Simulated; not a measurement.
# SiO2 (Cristobalite): a point defect seen from the nuclei (Br on an O site)

Aim: the field gradients at and around a point defect: Br on an O site in SiO2 (Cristobalite), cell charge +1. The cell is a supercell built from a COD entry. Planned: a single point, then a relaxation, then a check of algorithm with kind.

Computed with an electronic-structure code (DFT, PBE, plane-wave PAW, default files, scalar-relativistic, as far as a step names no other, unless a step's input says otherwise).

## Step 1: The system as given

It takes space group P1 (No. 1, triclinic). The conventional cell has a = 7.046 Å, b = 7.046 Å, c = 8.562 Å, α = 114.30°, β = 114.30°, γ = 90.00°. Si (site symmetry 1) is surrounded by 1 Br at 1.60 Å and 3 O at 1.60 to 1.61 Å. Si (site symmetry 1) is surrounded by 4 O at 1.60 to 1.61 Å. Si (site symmetry 1) has 3 O at 1.60 to 1.61 Å and 1 Br at 1.61 Å as nearest neighbours. Only part of the 24 independent sites is listed.

Structure file:

```
Si Br O
1.0
     0.00000    4.98200    6.96300
     4.98200    0.00000    6.96300
     4.98200    4.98200    0.00000
Si Br O
8 1 15
Direct
  0.00000 0.00000 0.29897
  0.50000 0.50000 0.79897
  0.42397 0.82603 0.37500
  0.92397 0.32603 0.87500
  0.25000 0.25000 0.45103
  0.75000 0.75000 0.95103
  0.07603 0.67397 0.12500
  0.57603 0.17397 0.62500
  0.02085 0.15727 0.08261
  0.52085 0.65728 0.58261
  0.38575 0.04238 0.35414
  0.88575 0.54239 0.85415
  0.40727 0.27086 0.48925
  0.90728 0.77085 0.98925
  0.29239 0.63575 0.96772
  0.79239 0.13575 0.46773
  0.11425 0.45761 0.28227
  0.61425 0.95761 0.78228
  0.09273 0.22914 0.66739
  0.59272 0.72915 0.16739
  0.20761 0.86425 0.39586
  0.70761 0.36425 0.89585
  0.47914 0.34273 0.76075
  0.97915 0.84272 0.26075
```

Atom 9 of the input is the impurity.

## Step 2: Gradients at the starting positions

Input file input.yaml:

```yaml
crystal:
  lattice:
    - [0.0, 4.982, 6.963]
    - [4.982, 0.0, 6.963]
    - [4.982, 4.982, 0.0]
  atoms:
    - { symbol: Si, position: [0.0, 0.0, 0.29897] }
    - { symbol: Si, position: [0.5, 0.5, 0.79897] }
    - { symbol: Si, position: [0.42397, 0.82603, 0.375] }
    - { symbol: Si, position: [0.92397, 0.32603, 0.875] }
    - { symbol: Si, position: [0.25, 0.25, 0.45103] }
    - { symbol: Si, position: [0.75, 0.75, 0.95103] }
    - { symbol: Si, position: [0.07603, 0.67397, 0.125] }
    - { symbol: Si, position: [0.57603, 0.17397, 0.625] }
    - { symbol: Br, position: [0.020855, 0.157275, 0.082615] }
    - { symbol: O, position: [0.520855, 0.657275, 0.582615] }
    - { symbol: O, position: [0.385745, 0.042385, 0.354145] }
    - { symbol: O, position: [0.885745, 0.542385, 0.854145] }
    - { symbol: O, position: [0.407275, 0.270855, 0.489255] }
    - { symbol: O, position: [0.907275, 0.770855, 0.989255] }
    - { symbol: O, position: [0.292385, 0.635745, 0.967725] }
    - { symbol: O, position: [0.792385, 0.135745, 0.467725] }
    - { symbol: O, position: [0.114255, 0.457615, 0.282275] }
    - { symbol: O, position: [0.614255, 0.957615, 0.782275] }
    - { symbol: O, position: [0.092725, 0.229145, 0.667385] }
    - { symbol: O, position: [0.592725, 0.729145, 0.167385] }
    - { symbol: O, position: [0.207615, 0.864255, 0.395855] }
    - { symbol: O, position: [0.707615, 0.364255, 0.895855] }
    - { symbol: O, position: [0.479145, 0.342725, 0.760745] }
    - { symbol: O, position: [0.979145, 0.842725, 0.260745] }
total_charge: 1
kpoints:
  mp_grid: { grid: [3, 3, 3] }
scf:
  occupations: { method: fermi_dirac, width: 0.01 }
hamiltonian:
  xc: pbe
  pseudopotentials: { kind: paw }
output:
  forces: true
  stress: true
  populations: true
  efg:
    quadrupole_moments_barn: { Br: 0.2579, O: -0.02558 }
    contact_densities: true
```

On the command line:

```
> dft run input.yaml --threads 1 --pin off --max-ram 3072MiB --backend cpu --events-out ev --progress --plain --runs-dir out
```

The program printed:

```text
Warning: RAYON_NUM_THREADS=1 ignored (pool sized by the plan → 1); use --threads N
Engine: dft, x86_64-unknown-linux-gnu
Pseudopotentials: kind: paw
Pseudopotential: Si, paw, valence charge 4, recommended cutoff 420 eV (normal), Si.paw
Pseudopotential: Br, paw, valence charge 7, recommended cutoff 420 eV (normal), Br.paw
Pseudopotential: O, paw, valence charge 6, recommended cutoff 420 eV (normal), O.paw
Functional definition: PBE
  parameter kappa = 0.804
  parameter beta = 0.06672455060314922
  exchange = pbe_x(kappa = kappa, mu = beta*pi^2/3)
  correlation = pbe_c(beta = beta)
Crystal: 24 atoms, lattice volume = 345.648 Å³
Basis set: ecut = 420 eV, 6755 PW (Γ), exchange–correlation on 120×120×96 points (8 copies of the dense FFT grid, shifted against one another)
Bands: 88, of which v1, the nominal top of the filled ones, is band 64 counted from 1 (63 counted from 0)
Symmetry: 1 space group operations
Space group: P1 (ITA 1), of the structure as read, at distance tolerance 7.0e-5 Å
k-points: 14 of 27 (time reversal used)
Non-local potential: Si, projectors of the file, l = 0: 2, l = 1: 2, l = 2: 2
Non-local potential: Br, projectors of the file, l = 0: 2, l = 1: 2, l = 2: 2
Non-local potential: O, projectors of the file, l = 0: 2, l = 1: 2, l = 2: 1
PAW form: soft (Blöchl's): semilocal exchange-correlation on the pseudo side does not see the compensation charge
PAW one-centre angular grid: Si, 110 points (default); XC on 64 Gauss nodes
PAW one-centre angular grid: Br, 110 points (default); XC on 64 Gauss nodes
PAW one-centre angular grid: O, 110 points (default); XC on 64 Gauss nodes
Initial density: superposition of atomic densities (neutral atoms scaled as one to the charged cell's electrons: chi_scale 0, normalization atom), corrected by the library's trained network
Initial wavefunctions: pseudopotential atomic-orbital guess
Functional: x = pbe(κ = 0.804, μ = 0.2195149727645171), c = pbe(β = 0.06672455060314922)
SCF iter   1: F=—  HF=-16394.426731 eV  |F-HF|=—  |Δ(HF+E_count)|=         —  Δρ=1.63e-2  dr2=9.15e-1  ethr=1.77e-3  ⟨swp⟩=9.6  Hψ=7007  notcnv=0  defer=159
preconditioner: auto → Resta (q_TF=auto, 2.312 Å⁻¹)  ε∞=2.8  [insulator: Δε(μ)=6.045 eV  Ē_g=16.702 eV  σ=0.010 eV  W_gap=1.00  n_scr=68 (ndim 8)  ℏωp=22.6 eV  f_vac=0.207  D(μ)=0.00/eV (n_scr^D=0)  ε∞_Penn≈2.8]
SCF iter   2: F=—  HF=-16394.165066 eV  |F-HF|=—  |Δ(HF+E_count)|=   2.62e-1  Δρ=3.86e-3  dr2=6.13e-2  ethr=7.15e-4  ⟨swp⟩=3.0  Hψ=2210  notcnv=0  defer=270
SCF iter   3: F=—  HF=-16394.156171 eV  |F-HF|=—  |Δ(HF+E_count)|=   8.90e-3  Δρ=1.88e-3  dr2=2.22e-2  ethr=4.79e-5  ⟨swp⟩=3.0  Hψ=1752  notcnv=0  defer=270
SCF iter   4: F=—  HF=-16394.151850 eV  |F-HF|=—  |Δ(HF+E_count)|=   4.32e-3  Δρ=4.36e-4  dr2=6.24e-4  ethr=1.74e-5  ⟨swp⟩=3.8  Hψ=2069  notcnv=0  defer=270
SCF iter   5: F=—  HF=-16394.152109 eV  |F-HF|=—  |Δ(HF+E_count)|=   2.59e-4  Δρ=2.62e-4  dr2=1.78e-4  ethr=4.87e-7  ⟨swp⟩=2.4  Hψ=2106  notcnv=0  defer=270
SCF iter   6: F=—  HF=-16394.152118 eV  |F-HF|=—  |Δ(HF+E_count)|=   9.35e-6  Δρ=9.59e-5  dr2=2.39e-5  ethr=1.39e-7  ⟨swp⟩=2.0  Hψ=1850  notcnv=0  defer=270
SCF iter   7: F=—  HF=-16394.152148 eV  |F-HF|=—  |Δ(HF+E_count)|=   2.91e-5  Δρ=1.39e-5  dr2=7.27e-7  ethr=1.87e-8  ⟨swp⟩=2.0  Hψ=1883  notcnv=0  defer=270
SCF iter   8: F=—  HF=-16394.152149 eV  |F-HF|=—  |Δ(HF+E_count)|=   1.31e-6  Δρ=6.27e-6  dr2=1.14e-7  ethr=7.81e-11  ⟨swp⟩=21.0  Hψ=9662  notcnv=0
SCF iter   9: F=-16394.152149 eV  HF=-16394.152149 eV  |F-HF|=1.41e-8  |Δ(HF+E_count)|=   5.31e-8  Δρ=3.27e-6  dr2=2.78e-8  ethr=7.81e-11  ⟨swp⟩=6.0  Hψ=5013  notcnv=0
SCF 1 converged in 9 iterations: F = -16394.152149 eV  dr2 = 2.78e-8
SCF converged after 9 iterations
Free energy (F): -16394.152149 eV
Harris-Foulkes:  -16394.152149 eV  (|F-HF|=1.41e-8)
Internal energy: -16394.152149 eV  (E = F + TS)
E sigma→0 (E₀):  -16394.152149 eV
Fermi energy:    4.850784 eV
--- Per-component energies (eV) ---
  E_band       = -664.513284
  E_kinetic    = 3208.734022
  E_local      = -8827.924373  (includes V_loc(G=0)·N_el)
  E_nonlocal   = 1004.581724
  E_hartree    = 3226.966874
  E_xc         = -1832.023839
  E_vxc        = -1914.036999  (∫ρ·V_xc dr)
  E_paw        = -8740.525312  (= ΣΔE_a)
  E_vpaw       = -589.840612  (= ΣTr[D̂ρ^β])
  E_aug_tail   = 0.039057  (compensation charges beyond the density's cutoff)
  E_ewald      = -4434.000301
  E_smearing   = -0.000000  (= −TS)
  E_closure    = 0.000000  (closes the sum)
  E_deformation_potential = 10.920772  (in the stress; not in F)
  Σ components = -16394.152149   (vs F -16394.152149, Δ=0.00e0)
--- Forces (eV/Å), atoms counted from 1 ---
  atom   1  Si     7.10242690    23.19026988   -29.62721660
  atom   2  Si     0.09473805    -0.60982849    -0.32981782
  atom   3  Si    -0.15333312     1.23248260     0.49449462
  atom   4  Si    -4.58723040   -35.48647983    11.53723289
  atom   5  Si    -0.51227189    -0.14790433     0.83915437
  atom   6  Si     0.58072474    -0.25918488     0.63535842
  atom   7  Si    -0.56280328    -0.18090772    -0.42351657
  atom   8  Si     0.61126919    -0.25919179    -0.43963912
  atom   9  Br    -2.52936868    12.19026772    18.00153606
  atom  10  O     -0.07674213     0.05999218     0.36690183
  atom  11  O     -0.12195354    -0.31439097     0.15580619
  atom  12  O     -0.60947235     0.24256113    -0.02502297
  atom  13  O      0.08083275    -0.06808622     0.32204994
  atom  14  O      0.05974204    -0.06921744     0.34886787
  atom  15  O      0.30938422     0.12442745     0.53400322
  atom  16  O     -0.48930891     0.09846608     0.93525683
  atom  17  O     -0.04468847    -0.06949913    -0.56912305
  atom  18  O     -0.14058909    -0.07738945    -0.50372565
  atom  19  O      0.44772885     0.36662621    -0.85486135
  atom  20  O     -0.20605458    -0.05193418    -0.58426000
  atom  21  O      0.14261895    -0.61696208    -0.55010159
  atom  22  O     -0.00046672     0.78849690    -0.05757204
  atom  23  O      0.03174506     0.01198154    -0.32737731
  atom  24  O      0.57306526    -0.09458103     0.12154957
  max |Σ_I F_I| component: 2.23e-5 eV/Å
--- Stress (GPa, compression-positive) ---
        8.422602       6.140175      -5.142247
        6.140171      41.842121     -21.022729
       -5.142245     -21.022730      27.026712
  P = ⅓ Tr σ = 25.7638 GPa (257.638 kbar)
--- PAW observables at the nuclei: V_zz in 10²¹ V/m², potentials from the cell's mean, atoms counted from 1 ---
  atom   1  Si V_zz =    -3.418564   η = 0.0483   by run symmetry: allowed
            electrostatic potential = -1354.525529 V   contact ρ = 12804.570378 e/Å³
  atom   2  Si V_zz =    +0.328836   η = 0.5996   by run symmetry: allowed
            electrostatic potential = -1354.723345 V   contact ρ = 12801.048951 e/Å³
  atom   3  Si V_zz =    +0.455818   η = 0.9718   by run symmetry: allowed
            electrostatic potential = -1354.634189 V   contact ρ = 12801.082682 e/Å³
  atom   4  Si V_zz =    -3.728534   η = 0.0808   by run symmetry: allowed
            electrostatic potential = -1354.531649 V   contact ρ = 12804.748915 e/Å³
  atom   5  Si V_zz =    +0.527688   η = 0.5972   by run symmetry: allowed
            electrostatic potential = -1354.671708 V   contact ρ = 12801.075524 e/Å³
  atom   6  Si V_zz =    +0.360467   η = 0.6106   by run symmetry: allowed
            electrostatic potential = -1354.662191 V   contact ρ = 12801.074803 e/Å³
  atom   7  Si V_zz =    -0.325405   η = 0.8440   by run symmetry: allowed
            electrostatic potential = -1354.720195 V   contact ρ = 12801.072159 e/Å³
  atom   8  Si V_zz =    +0.519293   η = 0.8899   by run symmetry: allowed
            electrostatic potential = -1354.730950 V   contact ρ = 12801.064954 e/Å³
  atom   9  Br V_zz =    +2.385411   η = 0.5458   by run symmetry: allowed   C_q = +14.8754 MHz
            electrostatic potential = -4902.843620 V   contact ρ = 293236.505661 e/Å³
  atom  10  O  V_zz =    +9.234149   η = 0.1420   by run symmetry: allowed   C_q = -5.7115 MHz
            electrostatic potential = -619.029291 V   contact ρ = 2153.399665 e/Å³
  atom  11  O  V_zz =    +8.984308   η = 0.1036   by run symmetry: allowed   C_q = -5.5570 MHz
            electrostatic potential = -618.909454 V   contact ρ = 2153.518590 e/Å³
  atom  12  O  V_zz =    +8.778089   η = 0.1379   by run symmetry: allowed   C_q = -5.4294 MHz
            electrostatic potential = -618.457993 V   contact ρ = 2153.798107 e/Å³
  atom  13  O  V_zz =    +9.199621   η = 0.1481   by run symmetry: allowed   C_q = -5.6902 MHz
            electrostatic potential = -619.039192 V   contact ρ = 2153.418537 e/Å³
  atom  14  O  V_zz =    +9.225045   η = 0.1573   by run symmetry: allowed   C_q = -5.7059 MHz
            electrostatic potential = -619.041710 V   contact ρ = 2153.407504 e/Å³
  atom  15  O  V_zz =    +9.198741   η = 0.1712   by run symmetry: allowed   C_q = -5.6896 MHz
            electrostatic potential = -618.976134 V   contact ρ = 2153.311264 e/Å³
  atom  16  O  V_zz =    +9.050658   η = 0.1056   by run symmetry: allowed   C_q = -5.5980 MHz
            electrostatic potential = -618.537034 V   contact ρ = 2153.602999 e/Å³
  atom  17  O  V_zz =    +9.173812   η = 0.1528   by run symmetry: allowed   C_q = -5.6742 MHz
            electrostatic potential = -618.978744 V   contact ρ = 2153.360259 e/Å³
  atom  18  O  V_zz =    +9.146329   η = 0.1591   by run symmetry: allowed   C_q = -5.6572 MHz
            electrostatic potential = -618.976770 V   contact ρ = 2153.380107 e/Å³
  atom  19  O  V_zz =    +8.965299   η = 0.1270   by run symmetry: allowed   C_q = -5.5452 MHz
            electrostatic potential = -618.444650 V   contact ρ = 2153.664869 e/Å³
  atom  20  O  V_zz =    +9.101027   η = 0.1004   by run symmetry: allowed   C_q = -5.6292 MHz
            electrostatic potential = -618.844901 V   contact ρ = 2153.369571 e/Å³
  atom  21  O  V_zz =    +8.514714   η = 0.2419   by run symmetry: allowed   C_q = -5.2665 MHz
            electrostatic potential = -618.391630 V   contact ρ = 2153.988005 e/Å³
  atom  22  O  V_zz =    +9.032110   η = 0.0831   by run symmetry: allowed   C_q = -5.5866 MHz
            electrostatic potential = -618.536890 V   contact ρ = 2153.567953 e/Å³
  atom  23  O  V_zz =    +9.164317   η = 0.1750   by run symmetry: allowed   C_q = -5.6683 MHz
            electrostatic potential = -619.075425 V   contact ρ = 2153.430675 e/Å³
  atom  24  O  V_zz =    +8.749163   η = 0.1671   by run symmetry: allowed   C_q = -5.4115 MHz
            electrostatic potential = -618.552472 V   contact ρ = 2153.791060 e/Å³
--- Band table (eV; the first three rows and the last of 14) ---
  k-point 0: bands = ["-18.9659", "-17.1155", "-17.0903", "-16.6113", "-16.5664", "-16.5211", "-16.4849", "-15.8745", "-15.6244", "-15.5744", "-15.5350", "-15.4922", "-15.2471", "-15.1871", "-15.1313", "-15.1084", "-9.6400", "-6.8260", "-5.9534", "-5.7166", "-5.6074", "-5.4525", "-5.4204", "-4.7308", "-4.5366", "-4.1826", "-3.4359", "-3.3815", "-3.2644", "-3.1845", "-3.1159", "-2.9358", "-2.8764", "-2.6443", "-1.1693", "-1.1399", "-1.0821", "-0.9881", "-0.8467", "-0.6226", "-0.5276", "-0.4434", "-0.3429", "-0.3304", "-0.2844", "-0.1135", "0.0392", "0.2079", "0.2660", "0.3948", "0.4322", "0.4762", "0.5493", "0.6472", "0.7768", "0.8249", "1.2361", "1.2550", "1.3045", "1.3572", "1.4424", "1.7418", "1.7980", "2.0300", "7.6765", "7.7483", "7.9492", "9.0129", "10.4833", "10.6898", "11.0906", "11.3309", "11.4008", "11.4628", "11.5938", "11.6232", "11.6903", "11.9881", "12.0406", "12.1238", "12.1862", "12.2347", "12.4126", "12.6673", "12.6857", "13.1167", "13.2293", "13.5146"]
  k-point 1: bands = ["-18.9539", "-17.3279", "-16.9284", "-16.7639", "-16.5544", "-16.3873", "-16.3065", "-15.9126", "-15.6722", "-15.6048", "-15.4897", "-15.4627", "-15.2956", "-15.2136", "-15.1506", "-15.1234", "-9.5548", "-6.8300", "-6.2883", "-5.9332", "-5.5832", "-5.4025", "-4.9530", "-4.7070", "-4.3285", "-4.1894", "-3.6199", "-3.5044", "-3.3595", "-3.1606", "-3.0962", "-3.0474", "-2.9061", "-2.5301", "-1.2790", "-1.1318", "-1.0143", "-0.8264", "-0.7509", "-0.6343", "-0.5448", "-0.4586", "-0.3254", "-0.2475", "-0.1176", "-0.0419", "0.0480", "0.1396", "0.2041", "0.2795", "0.3797", "0.4685", "0.5708", "0.6870", "0.7511", "0.9093", "1.0801", "1.1656", "1.3275", "1.4354", "1.5407", "1.6699", "1.7027", "1.9074", "7.7120", "7.9324", "8.2823", "9.0943", "10.1647", "10.4807", "10.7041", "10.9611", "11.2197", "11.4479", "11.5126", "11.7205", "11.8210", "11.9576", "12.0341", "12.1746", "12.2210", "12.4726", "12.6107", "12.6515", "12.8612", "13.0599", "13.1455", "13.4002"]
  k-point 2: bands = ["-18.9546", "-17.3248", "-16.9233", "-16.7566", "-16.5670", "-16.4005", "-16.3030", "-15.9134", "-15.6634", "-15.5980", "-15.5174", "-15.4414", "-15.2756", "-15.2230", "-15.1603", "-15.1250", "-9.5539", "-6.8456", "-6.3130", "-5.9055", "-5.5937", "-5.2806", "-4.9788", "-4.7747", "-4.3563", "-4.2167", "-3.6304", "-3.4671", "-3.3560", "-3.1694", "-3.0996", "-3.0133", "-2.7906", "-2.6582", "-1.2252", "-1.1255", "-1.0439", "-0.8827", "-0.7740", "-0.6093", "-0.5117", "-0.4441", "-0.3598", "-0.2576", "-0.1179", "-0.0551", "0.0420", "0.1792", "0.2486", "0.3193", "0.3551", "0.5042", "0.5777", "0.6283", "0.7272", "0.8847", "1.0585", "1.2153", "1.2863", "1.4250", "1.5748", "1.6687", "1.7395", "1.8779", "7.7039", "7.9857", "8.3125", "9.1131", "10.1608", "10.3351", "10.5890", "10.9241", "11.2728", "11.4349", "11.5865", "11.7302", "11.7800", "11.9072", "12.0535", "12.1334", "12.2315", "12.4081", "12.6597", "12.7406", "12.9280", "13.0388", "13.1999", "13.3197"]
  k-point 13: bands = ["-18.9497", "-17.2883", "-17.0136", "-16.8827", "-16.4702", "-16.2578", "-16.2323", "-15.9872", "-15.6940", "-15.6208", "-15.5843", "-15.3855", "-15.2931", "-15.1970", "-15.1741", "-15.1190", "-9.5370", "-6.6726", "-6.4171", "-6.2647", "-5.4482", "-5.3082", "-5.1117", "-4.4793", "-4.1209", "-4.0005", "-3.7701", "-3.6394", "-3.3177", "-3.2710", "-3.1492", "-3.0845", "-2.8276", "-2.6360", "-1.2171", "-1.0359", "-0.9931", "-0.8837", "-0.7748", "-0.6151", "-0.4677", "-0.4383", "-0.3832", "-0.2281", "-0.1634", "-0.0135", "-0.0037", "0.0887", "0.1570", "0.2217", "0.2571", "0.3396", "0.6809", "0.8698", "0.8999", "1.0036", "1.0977", "1.1392", "1.2365", "1.3571", "1.5586", "1.6489", "1.6964", "1.9007", "7.7482", "7.9026", "8.6653", "9.3844", "10.0403", "10.2655", "10.3953", "10.6928", "10.9556", "11.4275", "11.5616", "11.6817", "11.8054", "11.9055", "12.0116", "12.1423", "12.1791", "12.3460", "12.5807", "12.6206", "12.8807", "13.1088", "13.2128", "13.3557"]
--- Löwdin populations: 24 sites ---
  site symbol       q [e]
     0     Si      2.4125
     1     Si      2.1661
     2     Si      2.1817
     3     Si      2.4110
     4     Si      2.1724
     5     Si      2.1748
     6     Si      2.1739
     7     Si      2.1708
     8     Br      6.3913
     9      O      6.7875
    10      O      6.7877
    11      O      6.7776
    12      O      6.7879
    13      O      6.7879
    14      O      6.7962
    15      O      6.7884
    16      O      6.7936
    17      O      6.7928
    18      O      6.7865
    19      O      6.7956
    20      O      6.7721
    21      O      6.7911
    22      O      6.7877
    23      O      6.7753
  spilling = 0.015137 (of n_electrons = 128.000000)
```

Run time: 68 s. Hardware: 1 thread of Intel Xeon Platinum 8488C (Sapphire Rapids), shared host; peak memory 0.78 GiB.

State: gap on the mesh 5.65 eV, largest force 38.288 eV/Å, pressure 25.8 GPa.

Site by site (atoms counted from 1): 12 of 24, those nearest the defect, the farthest of each element and the two largest gradients.

| site | atoms | distance from the defect (Å) | V_zz (10²¹ V/m²) | η | C_Q (MHz) |
| --- | --- | --- | --- | --- | --- |
| Br | 9 | 0.00 | 2.39 | 0.55 | 14.9 (⁸¹Br) |
| Si1 | 1 | 1.60 | -3.42 | 0.05 | – |
| Si4 | 4 | 1.61 | -3.73 | 0.08 | – |
| O21 | 21 | 2.60 | 8.51 | 0.24 | -5.27 (¹⁷O) |
| O22 | 22 | 2.60 | 9.03 | 0.08 | -5.59 (¹⁷O) |
| O19 | 19 | 2.62 | 8.97 | 0.13 | -5.55 (¹⁷O) |
| O12 | 12 | 2.63 | 8.78 | 0.14 | -5.43 (¹⁷O) |
| O16 | 16 | 2.63 | 9.05 | 0.11 | -5.60 (¹⁷O) |
| O24 | 24 | 2.66 | 8.75 | 0.17 | -5.41 (¹⁷O) |
| Si2 | 2 | 4.21 | 0.33 | 0.60 | – |
| O14 | 14 | 4.35 | 9.23 | 0.16 | -5.71 (¹⁷O) |
| O10 | 10 | 4.98 | 9.23 | 0.14 | -5.71 (¹⁷O) |

Conventions: |V_zz| ≥ |V_yy| ≥ |V_xx|, η = (V_xx − V_yy)/V_zz, C_Q = eQV_zz/h. Quadrupole moments are those of Pyykkö's year-2017 table. A dash under C_Q marks elements without a common quadrupolar isotope.

Direction of the V_zz axis (Cartesian unit vector):

| site | atom | x | y | z |
| --- | --- | --- | --- | --- |
| Si1 | 1 | -0.19 | -0.64 | 0.74 |
| Si2 | 2 | -0.16 | 0.98 | 0.10 |
| Si4 | 4 | 0.13 | 0.91 | -0.40 |
| Si5 | 5 | 0.78 | -0.02 | -0.63 |
| Si6 | 6 | 0.99 | -0.09 | -0.09 |
| Si7 | 7 | -0.05 | 0.63 | 0.78 |
| Si8 | 8 | 0.73 | 0.04 | -0.69 |
| Br | 9 | 0.96 | 0.01 | 0.28 |
| O10 | 10 | 0.16 | 0.82 | -0.55 |

[end of part 1 of 3]
